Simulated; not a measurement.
# GaP− (sextet): wave-function methods side by side, aug-cc-pVDZ, part 2 of 2

Gaussian basis; aug-cc-pVDZ, core rule «outside noble gas», up to 19 orbitals frozen. The steps go on from the part before.

**8. CCSDT(Q) on UHF**

File in.yaml:

```yaml
crystal:
  periodic: [false, false, false]
  atoms:
    - {symbol: P, position_ang: [0.000000, 0.000000, 0.000000]}
    - {symbol: Ga, position_ang: [0.000000, 0.000000, 2.354100]}
basis:
  gaussian: {orbitals: aug-cc-pVDZ}
total_charge: -1
magnetization: {spin_polarized: true, initial_magnetization: 5}
correlation: {method: ccsdt_q, electrons: outside_noble_gas}
```

The run is started by

```
dft run in.yaml --threads 1 --pin off --events-out ev --progress --plain --max-ram 2393MiB
```

What it wrote, cut to the lines that bear on the results:

```text
Functional definition: HF
  name "HF"
  cite "Fock, Z. Phys. 61, 126 (1930) doi:10.1007/BF01340294"
  parent pbe
[...]
1126 factors; integrals over basis functions are off by at most 1.7e-7 eV
[...]
mean field -61603.46574324 eV, -2263.8856097353 hartree, gradient 2.4e-6 eV, S^2 8.768909; 14 other end points of the search recorded, 0 dependent functions left out
determinant -61603.46574324 eV, -2263.8856097353 hartree, with singles and doubles -61607.30732234 eV, -2264.0267851631 hartree
determinant -61602.49571426 eV, -2263.8499618278 hartree, with singles and doubles -61606.36760690 eV, -2263.9922512580 hartree
determinant -61602.13534917 eV, -2263.8367186548 hartree, with singles and doubles -61605.83366418 eV, -2263.9726292249 hartree
determinant -61602.12177403 eV, -2263.8362197777 hartree, with singles and doubles -61605.92932621 eV, -2263.9761447394 hartree
[...]
determinant -61600.40647559 eV, -2263.7731837229 hartree, with singles and doubles -61604.38021841 eV, -2263.9192160779 hartree
determinant -61600.36555450 eV, -2263.7716799003 hartree, with singles and doubles -61604.17611282 eV, -2263.9117153357 hartree
determinant -61600.30992253 eV, -2263.7696354632 hartree, with singles and doubles -61604.15665817 eV, -2263.9110003905 hartree
19 core orbitals not correlated: weight in the atoms' cores, before any rotation towards them, 0.997 or more for the frozen orbitals, at most 0.002 for the correlated occupied ones
reference -61603.46574324 eV, -2263.8856097353 hartree; 7, 2 occupied and 37, 42 virtual orbitals, 1126 factors
second order -3.06588949 eV of doubles, -0.00000000 eV of singles
cycle   1  -3.59047447 eV  change   -5.2e-1 eV  update   8.2e-2
[...]
cycle  18  -4.02869967 eV  change   -1.3e-7 eV  update   8.3e-7
perturbative correction -0.01128789 eV, -0.0004148225 hartree
Total energy: -61607.50573080 eV, -2264.0340765397 hartree
```

Wall time 39 s (1 thread of Arm Neoverse V2, shared host); peak memory 0.34 GiB.

From the report: ⟨S²⟩ of the determinant 8.769 (pure sextet: 8.75); correlation -4.0400 eV; T1 0.039; largest double amplitude 0.06.

**9. CASSCF and MRCISD+Q, 9 electrons in 8 orbitals**

File in.yaml:

```yaml
crystal:
  periodic: [false, false, false]
  atoms:
    - {symbol: P, position_ang: [0.000000, 0.000000, 0.000000]}
    - {symbol: Ga, position_ang: [0.000000, 0.000000, 2.354100]}
basis:
  gaussian: {orbitals: aug-cc-pVDZ}
total_charge: -1
magnetization: {spin_polarized: false, initial_magnetization: 5}
correlation: {method: fic_mrcisd_q, electrons: outside_noble_gas, active_space: {window: {electrons: 9, orbitals: 8}, shells: [{species: Ga, l: s, shell: 4}, {species: Ga, l: p, shell: 4}, {species: P, l: s, shell: 3}, {species: P, l: p, shell: 3}]}}
```

The command is unchanged.

What it wrote, cut to the lines that bear on the results:

```text
Functional definition: HF
  name "HF"
  cite "Fock, Z. Phys. 61, 126 (1930) doi:10.1007/BF01340294"
  parent pbe
[...]
1126 factors; integrals over basis functions are off by at most 1.7e-7 eV
[...]
mean field -61603.30139412 eV, -2263.8795700163 hartree, gradient 2.1e-6 eV, S^2 8.750000; 5 other end points of the search recorded, 0 dependent functions left out
reference -61603.30139412 eV, -2263.8795700163 hartree; 26, 21 occupied and 37, 42 virtual orbitals, 1126 factors
state -61603.77403932 eV, -2263.8969394072 hartree
contracted CI cycle   1: correlation 0.00000000 eV, 0.0000000000 hartree, residual 1.16e1 eV
contracted CI cycle   2: correlation -3.18077010 eV, -0.1168911451 hartree, residual 2.24e0 eV
contracted CI cycle   3: correlation -3.31109025 eV, -0.1216803223 hartree, residual 4.52e-1 eV
contracted CI cycle   4: correlation -3.31701802 eV, -0.1218981639 hartree, residual 1.28e-1 eV
contracted CI cycle   5: correlation -3.31749692 eV, -0.1219157632 hartree, residual 3.76e-2 eV
contracted CI cycle   6: correlation -3.31753778 eV, -0.1219172646 hartree, residual 1.02e-2 eV
contracted CI cycle   7: correlation -3.31754104 eV, -0.1219173846 hartree, residual 3.11e-3 eV
contracted CI cycle   8: correlation -3.31754136 eV, -0.1219173962 hartree, residual 9.90e-4 eV
state -61603.77403932 eV, -2263.8969394072 hartree; corrected -61607.41774837 eV, -2264.0308432448 hartree
Total energy: -61607.41774837 eV, -2264.0308432448 hartree
Checks for a lower state left out: starts, orbital_swaps
```

It took 9 s on 1 thread of Arm Neoverse V2, shared host.

From the report: 64 determinants; active occupations 1.99, 1.98, 1.00, 1.00, 1.00, 1.00, 1.00, 0.03.

**10. CASSCF and MRCISD+Q(relaxed), 9 electrons in 8 orbitals**

File in.yaml:

```yaml
crystal:
  periodic: [false, false, false]
  atoms:
    - {symbol: P, position_ang: [0.000000, 0.000000, 0.000000]}
    - {symbol: Ga, position_ang: [0.000000, 0.000000, 2.354100]}
basis:
  gaussian: {orbitals: aug-cc-pVDZ}
total_charge: -1
magnetization: {spin_polarized: false, initial_magnetization: 5}
correlation: {method: fic_mrcisd_q_relaxed, electrons: outside_noble_gas, active_space: {window: {electrons: 9, orbitals: 8}, shells: [{species: Ga, l: s, shell: 4}, {species: Ga, l: p, shell: 4}, {species: P, l: s, shell: 3}, {species: P, l: p, shell: 3}]}}
```

Launched as before.

What it wrote, cut to the lines that bear on the results:

```text
Functional definition: HF
  name "HF"
  cite "Fock, Z. Phys. 61, 126 (1930) doi:10.1007/BF01340294"
  parent pbe
[...]
1126 factors; integrals over basis functions are off by at most 1.7e-7 eV
[...]
mean field -61603.30139412 eV, -2263.8795700163 hartree, gradient 2.1e-6 eV, S^2 8.750000; 5 other end points of the search recorded, 0 dependent functions left out
reference -61603.30139412 eV, -2263.8795700163 hartree; 26, 21 occupied and 37, 42 virtual orbitals, 1126 factors
state -61603.77403932 eV, -2263.8969394072 hartree
contracted CI cycle   1: correlation 0.00000000 eV, 0.0000000000 hartree, residual 1.16e1 eV
contracted CI cycle   2: correlation -3.18077010 eV, -0.1168911451 hartree, residual 2.38e0 eV
contracted CI cycle   3: correlation -3.33508531 eV, -0.1225621245 hartree, residual 8.43e-1 eV
contracted CI cycle   4: correlation -3.35317559 eV, -0.1232269302 hartree, residual 3.01e-1 eV
contracted CI cycle   5: correlation -3.35640320 eV, -0.1233455425 hartree, residual 1.47e-1 eV
contracted CI cycle   6: correlation -3.35710624 eV, -0.1233713790 hartree, residual 6.54e-2 eV
contracted CI cycle   7: correlation -3.35724444 eV, -0.1233764577 hartree, residual 2.63e-2 eV
contracted CI cycle   8: correlation -3.35726384 eV, -0.1233771706 hartree, residual 9.95e-3 eV
contracted CI cycle   9: correlation -3.35726666 eV, -0.1233772739 hartree, residual 3.83e-3 eV
contracted CI cycle  10: correlation -3.35726707 eV, -0.1233772892 hartree, residual 1.48e-3 eV
contracted CI cycle  11: correlation -3.35726713 eV, -0.1233772914 hartree, residual 5.44e-4 eV
state -61603.77403932 eV, -2263.8969394072 hartree; corrected -61607.47343900 eV, -2264.0328898379 hartree
Total energy: -61607.47343900 eV, -2264.0328898379 hartree
Checks for a lower state left out: starts, orbital_swaps
```

Run time: 9.5 s. Hardware: 1 thread of Arm Neoverse V2, shared host.

From the report: 64 determinants; active occupations 1.99, 1.98, 1.00, 1.00, 1.00, 1.00, 1.00, 0.03.

**11. CASSCF and NEVPT2, 9 electrons in 8 orbitals**

File in.yaml:

```yaml
crystal:
  periodic: [false, false, false]
  atoms:
    - {symbol: P, position_ang: [0.000000, 0.000000, 0.000000]}
    - {symbol: Ga, position_ang: [0.000000, 0.000000, 2.354100]}
basis:
  gaussian: {orbitals: aug-cc-pVDZ}
total_charge: -1
magnetization: {spin_polarized: false, initial_magnetization: 5}
correlation: {method: sc_nevpt2, electrons: outside_noble_gas, active_space: {window: {electrons: 9, orbitals: 8}, shells: [{species: Ga, l: s, shell: 4}, {species: Ga, l: p, shell: 4}, {species: P, l: s, shell: 3}, {species: P, l: p, shell: 3}]}}
```

The command is unchanged.

What it wrote, cut to the lines that bear on the results:

```text
Functional definition: HF
  name "HF"
  cite "Fock, Z. Phys. 61, 126 (1930) doi:10.1007/BF01340294"
  parent pbe
[...]
1126 factors; integrals over basis functions are off by at most 1.7e-7 eV
[...]
mean field -61603.30139412 eV, -2263.8795700163 hartree, gradient 2.1e-6 eV, S^2 8.750000; 5 other end points of the search recorded, 0 dependent functions left out
reference -61603.30139412 eV, -2263.8795700163 hartree; 26, 21 occupied and 37, 42 virtual orbitals, 1126 factors
state -61603.77403932 eV, -2263.8969394072 hartree
state -61603.77403932 eV, -2263.8969394072 hartree; corrected -61606.46821950 eV, -2263.9959487025 hartree
Total energy: -61606.46821950 eV, -2263.9959487025 hartree
Checks for a lower state left out: starts, orbital_swaps
```

Run time: 8.5 s. Hardware: 1 thread of Arm Neoverse V2, shared host.

From the report: 64 determinants; active occupations 1.99, 1.98, 1.00, 1.00, 1.00, 1.00, 1.00, 0.03.

**12. Natural occupations**

Natural occupations of the CASSCF valence state about the gap (report; correlated orbitals 1 to 8): 1.990, 1.979, 1.002, 1.001, 1.001, 1.000, 1.000, 0.028. The count of effectively unpaired electrons, Σ n²(2 − n)², is 5.01; a single determinant of this spin has 5.

**13. The ladder**

The yardstick is UCCSDT(Q), where the cluster series has nearly closed. Rows without a time come out of other runs: HF, MP2 and CCSD of CCSD(T), CCSDT of CCSDT(Q), CASSCF and MRCISD of the multireference runs. The times of RCCSD(T), UCCSD(T) include forces.

Differences are taken before rounding.

```
                   method  energy from the lowest RHF (kJ/mol)  from UCCSDT(Q) (kJ/mol)   time
                      RHF                                  0.0                   +405.7       
                      UHF                                -15.9                   +389.8       
                     RMP2                               -312.9                    +92.8       
                     UMP2                               -311.7                    +94.0       
                    RCCSD                               -384.7                    +20.9       
                    UCCSD                               -386.6                    +19.1       
                 RCCSD(T)                               -399.8                     +5.9   24 s
                 UCCSD(T)                               -401.1                     +4.6   19 s
                  BCCD(T)                               -399.9                     +5.7   20 s
                   RCCSDT                               -403.2                     +2.5       
                   UCCSDT                               -404.6                     +1.1       
                RCCSDT(Q)                               -404.3                     +1.3   47 s
                UCCSDT(Q)                               -405.7                        0   39 s
           CASSCF valence                                -45.6                   +360.1       
           NEVPT2 valence                               -305.6                   +100.1  8.5 s
           MRCISD valence                               -365.7                    +40.0       
         MRCISD+Q valence                               -397.2                     +8.5    9 s
MRCISD+Q(relaxed) valence                               -402.5                     +3.1  9.5 s
```

Among the levels timed on like hardware and quicker than the yardstick, those that no quicker one beats, quickest first: NEVPT2 valence (8.5 s, +100.1 kJ/mol); MRCISD+Q valence (9 s, +8.5 kJ/mol); MRCISD+Q(relaxed) valence (9.5 s, +3.1 kJ/mol).

Not comparable, so not listed: CISD (they don't share determinant, frozen orbitals or solution with the rows shown, or repeat one).

**14. Results**

What follows sums up all 2 parts.

| quantity | value |
| --- | --- |
| UCCSDT(Q) below the RHF energy | -4.2044 eV |
| RMP2 from UCCSDT(Q) | +92.8 kJ/mol |
| UMP2 from UCCSDT(Q) | +94.0 kJ/mol |
| RCCSD from UCCSDT(Q) | +20.9 kJ/mol |
| RCCSD(T) from UCCSDT(Q) | +5.9 kJ/mol |
| UCCSD(T) from UCCSDT(Q) | +4.6 kJ/mol |
| RCCSDT(Q) from UCCSDT(Q) | +1.3 kJ/mol |
| NEVPT2 valence from UCCSDT(Q) | +100.1 kJ/mol |
| MRCISD+Q valence from UCCSDT(Q) | +8.5 kJ/mol |
| MRCISD+Q(relaxed) valence from UCCSDT(Q) | +3.1 kJ/mol |
| levels within 1 kcal/mol (43 meV) | RCCSDT, UCCSDT, RCCSDT(Q), MRCISD+Q(relaxed) valence |
| T1 diagnostic | 0.038 |
| effectively unpaired electrons | 5.01 |

What this shows: RCCSD(T) misses by +5.9 kJ/mol, 1.5 % of the correlation energy. One determinant dominates. Of the multireference levels listed MRCISD+Q(relaxed) valence comes nearest in total energy (+3.1 kJ/mol), which doesn't show that its space is the better one. These misses are within one basis, not against nature; the frozen cores of restricted and unrestricted runs differ, which can shift their rows.

For cost: MRCISD+Q(relaxed) valence gets within 3.1 kJ/mol in 9.5 s, where UCCSDT(Q) took 39 s; the quickest level in the cost chart, NEVPT2 valence, takes 8.5 s and misses by 100.1 kJ/mol.
